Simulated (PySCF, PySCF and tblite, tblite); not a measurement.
# C9H9FO2: conformers and averaged spectra, part 2 of 2

PySCF and tblite. Atoms count from 0. The steps go on from the part before.

## (6) Shieldings, conformer 3: PBE0/6-31G*

What the job is given:

```
{"job": {"xc": "PBE0", "basis": "6-31G*", "kind": "nmr", "pop": false}, "charge": 0, "multiplicity": 1}
C     -3.687875     0.523438     0.419618
C     -2.748250    -0.572170    -0.046760
O     -1.408573    -0.086263     0.051428
C     -0.444002    -0.929970    -0.322688
O     -0.655751    -2.047268    -0.727268
C      0.913100    -0.338372    -0.184062
C      2.013420    -1.113656    -0.540948
C      3.292978    -0.602422    -0.426080
C      3.489679     0.685074     0.045155
C      2.383957     1.441564     0.394942
F      2.572109     2.695411     0.853802
C      1.095347     0.956697     0.290416
H     -4.714551     0.175343     0.354836
H     -3.571509     1.406562    -0.202955
H     -3.467876     0.792477     1.449304
H     -2.945822    -0.853921    -1.087292
H     -2.842894    -1.472137     0.571510
H      1.840974    -2.114469    -0.905462
H      4.143735    -1.205593    -0.703076
H      4.477743     1.106264     0.144179
H      0.255139     1.570355     0.570929
```

Log:

```text
coarse grid: 18616 points
cycle   1  E = -597.9120190397  dE =  2.227e+00  |g| = 9.833e-01  |ddm| = 4.720e+00
cycle   2  E = -597.5571304330  dE =  3.549e-01  |g| = 1.684e+00  |ddm| = 2.280e+00
cycle   3  E = -598.0816212719  dE = -5.245e-01  |g| = 3.149e-01  |ddm| = 1.635e+00
cycle   4  E = -598.1009826309  dE = -1.936e-02  |g| = 8.916e-02  |ddm| = 3.401e-01
cycle   5  E = -598.1023424404  dE = -1.360e-03  |g| = 2.727e-02  |ddm| = 8.217e-02
cycle   6  E = -598.1025096250  dE = -1.672e-04  |g| = 5.107e-03  |ddm| = 2.877e-02
cycle   7  E = -598.1025150795  dE = -5.454e-06  |g| = 1.661e-03  |ddm| = 5.739e-03
final grid: 183240 points
cycle   8  E = -598.0097622026  dE = -2.539e-05  |g| = 1.368e-02  |ddm| = 3.209e-02
cycle   9  E = -598.0097164641  dE =  4.574e-05  |g| = 2.075e-02  |ddm| = 3.002e-02
cycle  10  E = -598.0098014348  dE = -8.497e-05  |g| = 2.662e-03  |ddm| = 1.907e-02
cycle  11  E = -598.0098027671  dE = -1.332e-06  |g| = 6.348e-04  |ddm| = 2.382e-03
cycle  12  E = -598.0098028439  dE = -7.681e-08  |g| = 1.553e-04  |ddm| = 6.813e-04
cycle  13  E = -598.0098028489  dE = -4.957e-09  |g| = 4.113e-05  |ddm| = 1.718e-04
cycle  14  E = -598.0098028492  dE = -3.706e-10  |g| = 1.655e-05  |ddm| = 5.353e-05
converged SCF energy = -598.0098028492

GIAO shielding tensors (ppm)
atom      isotropic    diamagn.    paramagn.     s11        s22        s33       span
  0 C      181.451     248.386     -66.935    168.632    181.240    194.482     25.849
  1 C      135.951     239.004    -103.053    114.714    121.107    172.033     57.318
  2 O      156.126     401.005    -244.878     -3.674    225.066    246.987    250.661
  3 C       39.448     250.325    -210.878    -45.479     75.056     88.766    134.246
  4 O      -40.657     401.273    -441.930   -291.265   -174.729    344.023    635.287
  5 C       69.366     255.818    -186.452    -13.189     53.946    167.342    180.531
  6 C       75.148     260.616    -185.468    -19.175     53.339    191.279    210.454
  7 C       72.409     257.672    -185.264    -20.752     53.590    184.389    205.141
  8 C       81.032     258.885    -177.853      2.755     61.195    179.145    176.390
  9 C       38.672     251.440    -212.768    -36.420     50.962    101.474    137.893
 10 F      302.222     472.613    -170.391    222.084    309.137    375.444    153.361
 11 C       83.259     265.330    -182.071     11.472     58.560    179.745    168.273
 12 H       31.239      28.217       3.022     26.993     28.916     37.808     10.815
 13 H       30.839      30.018       0.821     27.170     29.263     36.083      8.913
 14 H       30.840      30.025       0.815     27.164     29.272     36.082      8.918
 15 H       27.893      29.394      -1.501     22.818     28.700     32.162      9.343
 16 H       27.897      29.398      -1.501     22.824     28.696     32.170      9.346
 17 H       24.259      32.067      -7.808     19.813     24.198     28.767      8.954
 18 H       24.823      26.505      -1.683     21.012     25.800     27.657      6.645
 19 H       25.222      25.568      -0.346     21.782     25.601     28.283      6.501
 20 H       24.657      35.902     -11.245     19.498     23.984     30.487     10.988
```

Wall time 40 s (1 thread of Arm Neoverse V1, shared host); peak memory 0.88 GiB.

Key values: HOMO -7.15 eV, LUMO -1.19 eV; dipole 0.74 D.

## (7) Shieldings, conformer 4: PBE0/6-31G*

What the job is given:

```
{"job": {"xc": "PBE0", "basis": "6-31G*", "kind": "nmr", "pop": false}, "charge": 0, "multiplicity": 1}
C      3.698068     0.643306     0.139896
C      2.762477    -0.493847    -0.223391
O      1.417951    -0.031288    -0.086088
C      0.458128    -0.916224    -0.369145
O      0.680228    -2.047973    -0.723682
C     -0.905875    -0.349062    -0.197101
C     -1.109732     0.964281     0.216950
C     -2.396205     1.450591     0.365625
C     -3.488216     0.639503     0.104859
C     -3.266602    -0.663987    -0.306774
F     -4.327489    -1.454229    -0.561074
C     -1.994060    -1.175017    -0.463080
H      3.530603     1.491507    -0.518478
H      4.727916     0.313759     0.039726
H      3.524131     0.959280     1.164999
H      2.907046    -1.357953     0.434885
H      2.917423    -0.826232    -1.256056
H     -0.258005     1.593404     0.419068
H     -2.553584     2.468817     0.687124
H     -4.498529     1.000644     0.215409
H     -1.834594    -2.192337    -0.783982
```

Log:

```text
coarse grid: 18616 points
cycle   1  E = -597.9116801427  dE =  2.228e+00  |g| = 9.828e-01  |ddm| = 4.720e+00
cycle   2  E = -597.5697114651  dE =  3.420e-01  |g| = 1.669e+00  |ddm| = 2.295e+00
cycle   3  E = -598.0827466031  dE = -5.130e-01  |g| = 3.028e-01  |ddm| = 1.642e+00
cycle   4  E = -598.1002415431  dE = -1.749e-02  |g| = 9.084e-02  |ddm| = 3.270e-01
cycle   5  E = -598.1016468280  dE = -1.405e-03  |g| = 3.024e-02  |ddm| = 8.968e-02
cycle   6  E = -598.1018624087  dE = -2.156e-04  |g| = 7.366e-03  |ddm| = 3.507e-02
cycle   7  E = -598.1018750172  dE = -1.261e-05  |g| = 2.729e-03  |ddm| = 9.590e-03
cycle   8  E = -598.1018768595  dE = -1.842e-06  |g| = 6.959e-04  |ddm| = 3.094e-03
final grid: 183240 points
cycle   9  E = -598.0096925259  dE = -2.924e-05  |g| = 1.318e-02  |ddm| = 3.278e-02
cycle  10  E = -598.0096540626  dE =  3.846e-05  |g| = 1.949e-02  |ddm| = 2.831e-02
cycle  11  E = -598.0097295895  dE = -7.553e-05  |g| = 2.455e-03  |ddm| = 1.786e-02
cycle  12  E = -598.0097307231  dE = -1.134e-06  |g| = 6.663e-04  |ddm| = 2.335e-03
cycle  13  E = -598.0097308072  dE = -8.406e-08  |g| = 1.566e-04  |ddm| = 6.833e-04
cycle  14  E = -598.0097308120  dE = -4.841e-09  |g| = 3.944e-05  |ddm| = 1.675e-04
cycle  15  E = -598.0097308123  dE = -3.463e-10  |g| = 1.198e-05  |ddm| = 4.645e-05
converged SCF energy = -598.0097308123

GIAO shielding tensors (ppm)
atom      isotropic    diamagn.    paramagn.     s11        s22        s33       span
  0 C      181.464     248.355     -66.892    168.714    181.153    194.524     25.810
  1 C      135.964     238.949    -102.986    114.786    121.129    171.976     57.190
  2 O      155.474     400.944    -245.470     -5.081    224.611    246.892    251.973
  3 C       39.376     250.333    -210.956    -44.720     74.354     88.496    133.216
  4 O      -40.215     401.158    -441.373   -290.510   -173.853    343.718    634.228
  5 C       69.151     256.249    -187.098    -13.533     53.960    167.027    180.560
  6 C       76.721     264.664    -187.943    -12.704     53.379    189.488    202.192
  7 C       72.588     259.095    -186.507    -20.879     54.994    183.650    204.529
  8 C       81.047     258.089    -177.042      3.024     61.104    179.014    175.989
  9 C       38.395     253.439    -215.045    -36.172     50.034    101.322    137.495
 10 F      301.917     469.236    -167.319    220.582    307.360    377.810    157.229
 11 C       81.841     261.194    -179.353      5.014     58.790    181.718    176.704
 12 H       30.853      29.970       0.883     27.164     29.271     36.124      8.959
 13 H       31.242      28.205       3.037     27.005     28.925     37.794     10.789
 14 H       30.853      30.061       0.792     27.167     29.263     36.129      8.962
 15 H       27.890      29.436      -1.546     22.806     28.752     32.112      9.306
 16 H       27.890      29.330      -1.440     22.800     28.754     32.118      9.319
 17 H       24.435      36.125     -11.690     19.352     24.105     29.847     10.496
 18 H       24.892      29.393      -4.501     21.030     25.650     27.994      6.964
 19 H       25.234      25.353      -0.119     21.789     25.689     28.224      6.436
 20 H       24.483      31.731      -7.248     19.927     24.282     29.238      9.310
```

Wall time 39 s (1 thread of Arm Neoverse V1, shared host); peak memory 0.88 GiB.

In short: HOMO -7.17 eV, LUMO -1.19 eV; dipole 3.11 D.

## (8) Boltzmann average: properties at PBE0/6-31G*

What the job is given:

```
{"job": {"study": "conf", "smiles": "CCOC(=O)c1cccc(F)c1", "search": {"seed": 9175, "n_embed": 150, "ff_keep": 22, "window": 3.0, "nmax": 10, "temps": [150, 200, 250, 298.15, 400], "t_ref": 298.15, "order": 0.002}, "level": {"nmr": {"xc": "PBE0", "basis": "6-31G*"}}, "kind": "conf"}, "charge": 0, "multiplicity": 1}
C      3.508906     0.299307    -0.440634
C      2.757416    -0.292099     0.743239
O      1.371091     0.047493     0.700852
C      0.579108    -0.729956    -0.044278
O      0.962523    -1.701359    -0.648592
C     -0.834929    -0.268174    -0.034885
C     -1.775946    -1.008463    -0.746262
C     -3.100911    -0.613941    -0.770137
C     -3.502184     0.522077    -0.086947
C     -2.553318     1.245523     0.615642
F     -2.941881     2.351579     1.281711
C     -1.223856     0.874407     0.657119
H      4.568011     0.078035    -0.346350
H      3.372029     1.377536    -0.473345
H      3.139939    -0.132573    -1.367662
H      3.121497     0.119443     1.686874
H      2.855099    -1.382633     0.747061
H     -1.445019    -1.890127    -1.273117
H     -3.827300    -1.190092    -1.322266
H     -4.529326     0.851551    -0.091723
H     -0.509869     1.459409     1.213227
```

Log:

```text
conformer  sym    E(xTB)   E(DFT)   G(298.15 K)  weight  dipole/D
    1     C1      0.000    0.000    0.000   0.2986    0.549
    2     C1      0.214    0.034    0.044   0.2774    2.897
    3     Cs      0.424    0.163    0.195   0.2147    0.743
    4     Cs      0.657    0.211    0.211   0.2092    3.109

mean shielding (ppm) by class
class atoms           150 K      200 K      250 K   298.15 K      400 K
  0 C  0            180.849    180.863    180.873     180.88    180.889
  1 C  1            136.602    136.587    136.576    136.569    136.559
  2 O  2            156.483     156.46    156.445    156.434     156.42
  3 C  3             39.538     39.534     39.532      39.53     39.528
  4 O  4            -33.315    -33.478    -33.592    -33.671    -33.775
  5 C  5             69.095     69.096     69.098     69.099       69.1
  6 C  6               75.8     75.819     75.832     75.841     75.853
  7 C  7             72.495     72.497     72.498     72.499       72.5
  8 C  8             80.993     80.994     80.995     80.996     80.997
  9 C  9             38.548     38.545     38.543     38.542      38.54
 10 F  10           302.054    302.052    302.051     302.05    302.049
 11 C  11             82.52     82.506     82.497     82.491     82.482
 12 H  12,13,14      31.036     31.035     31.034     31.033     31.032
 13 H  15,16         27.795     27.797     27.799       27.8     27.802
 14 H  17            24.335     24.337     24.338     24.339     24.341
 15 H  18            24.853     24.854     24.854     24.855     24.855
 16 H  19            25.225     25.225     25.225     25.225     25.225
 17 H  20            24.569     24.567     24.566     24.565     24.564
```

The search (ETKDG and KDG, MMFF94s, GFN2-xTB) embedded 150 structures, kept 4 distinct ones after the force field and 4 after xTB; 4 were carried on (window 3.0 kcal/mol at the search's own energies). Energies: PBE0/6-31G* with D3(BJ).

Conformer by conformer (298 K):

```csv
no.,group,mirror pair,ΔE xTB,ΔE DFT,ΔG,weight (%),μ (D),C0–C1–O2–C3 (°),C1–O2–C3–O4 (°),O2–C3–C5–C6 (°),"A, B, C (GHz)"
1,C1,yes,0.00,0.00,0.00,29.9,0.55,84,2,-178,"1.93, 0.52, 0.42"
2,C1,yes,0.21,0.03,0.04,27.7,2.90,-84,-2,-2,"2.35, 0.48, 0.41"
3,Cs,no,0.42,0.16,0.20,21.5,0.74,-180,0,-180,"1.73, 0.53, 0.41"
4,Cs,no,0.66,0.21,0.21,20.9,3.11,-180,0,0,"2.39, 0.46, 0.39"
```

Energies in kcal/mol. ΔG holds xTB vibrations and rotation, symmetry numbers and mirror pairs.

Weights (%) by temperature:

```csv
no.,150 K,200 K,250 K,298 K,400 K
1,32.6,31.3,30.4,29.9,29.1
2,28.1,28.0,27.9,27.7,27.6
3,20.9,21.2,21.4,21.5,21.6
4,18.4,19.5,20.4,20.9,21.7
```

Other ways of weighting, at the same temperature:

```csv
scheme,1,2,3,4,mean μ (D)
DFT free energy,30,28,21,21,1.78
"DFT energy, symmetry counted",37,35,14,13,1.74
DFT energy alone,29,28,22,21,1.77
"xTB energy, symmetry counted",47,33,12,8,1.55
xTB free energy,40,28,19,13,1.57
lowest conformer only,100,0,0,0,0.55
equal weights,25,25,25,25,1.82
conformers found from three starts alone,58,0,42,0,0.63
```

Shifts against references run at the same level (¹³C TMS 196.4, ¹⁹F CFCl3 192.5, ¹⁷O H2O 326.0, ¹H TMS 32.41 ppm of shielding), by class of atoms, at 298 K:

```csv
atoms,environment,no. 1,no. 2,no. 3,average,measured
C9,aromatic carbon bearing fluorine,157.7,158.0,157.7,157.8,–
C3,ester carbonyl carbon,156.7,156.8,156.9,156.9,–
C5,substituted aromatic carbon,127.3,127.5,127.0,127.3,–
C7,aromatic CH,124.0,123.8,124.0,123.9,–
C6,aromatic CH,121.5,119.7,121.2,120.5,–
C8,aromatic CH,115.4,115.4,115.4,115.4,–
C11,aromatic CH,113.2,114.8,113.1,113.9,–
C1,sp3 CH2 bonded to O,59.3,59.4,60.4,59.8,–
C0,methyl carbon,15.9,15.9,14.9,15.5,–
H17,hydrogen on an aromatic CH,8.18,7.97,8.15,8.07,–
H20,hydrogen on an aromatic CH,7.75,7.96,7.75,7.85,–
H18,hydrogen on an aromatic CH,7.59,7.52,7.59,7.56,–
H19,hydrogen on an aromatic CH,7.20,7.18,7.19,7.19,–
"H15, H16",hydrogen on an sp3 CH2 bonded to O,4.68,4.68,4.52,4.61,–
"H12, H13, H14",hydrogen on a methyl carbon,1.34,1.34,1.44,1.38,–
O4,ester carbonyl oxygen,354.9,354.4,366.6,359.6,–
O2,ester alkoxy oxygen,168.7,169.4,169.8,169.5,–
F10,aryl fluorine,-109.6,-109.4,-109.7,-109.5,-113.1
```

Measured: G. Saielli, R. Bini, A. Bagno, Computational 19F NMR. 2. Organic compounds, RSC Adv. 2014, ESI (exp. from Berger-Braun-Kalinowski 1994 and Everett 1995).

Effective distances for nuclear Overhauser effects, ⟨r⁻⁶⟩^(−1/6) over all pairs of two classes (Å): H17···H18 2.48; H18···H19 2.48; H12···H15 2.61.

## (9) Results

What follows sums up all 2 parts.

| quantity | value |
| --- | --- |
| conformers | 4; the first in weight is no. 1 (C1), 30 % at 298 K |
| root-mean-square dipole | 2.13 D |
| averaged ¹³C shifts (PBE0/6-31G*) | 157.8, 156.9, 127.3, 123.9, 120.5, 115.4, 113.9, 59.8, 15.5 ppm |
| averaged ¹H shifts (PBE0/6-31G*) | 8.07, 7.85, 7.56, 7.19, 4.61, 1.38 ppm |
| averaged ¹⁹F shifts (PBE0/6-31G*) | -109.5 ppm |

In words: Conformer 1 leads with 30 % at 298 K, and its share goes from 33 % at 150 K to 29 % at 400 K. Among conformers over 5 %, H17 differs by 0.21 ppm, while the average moves by 0.01 ppm from 150 to 400 K. Against 1 measured ¹⁹F shift the average misses by 3.6 ppm, the leading conformer alone by 3.5 ppm. Vibration and solvent are missing from the shifts, so part of that gap is not the functional's.
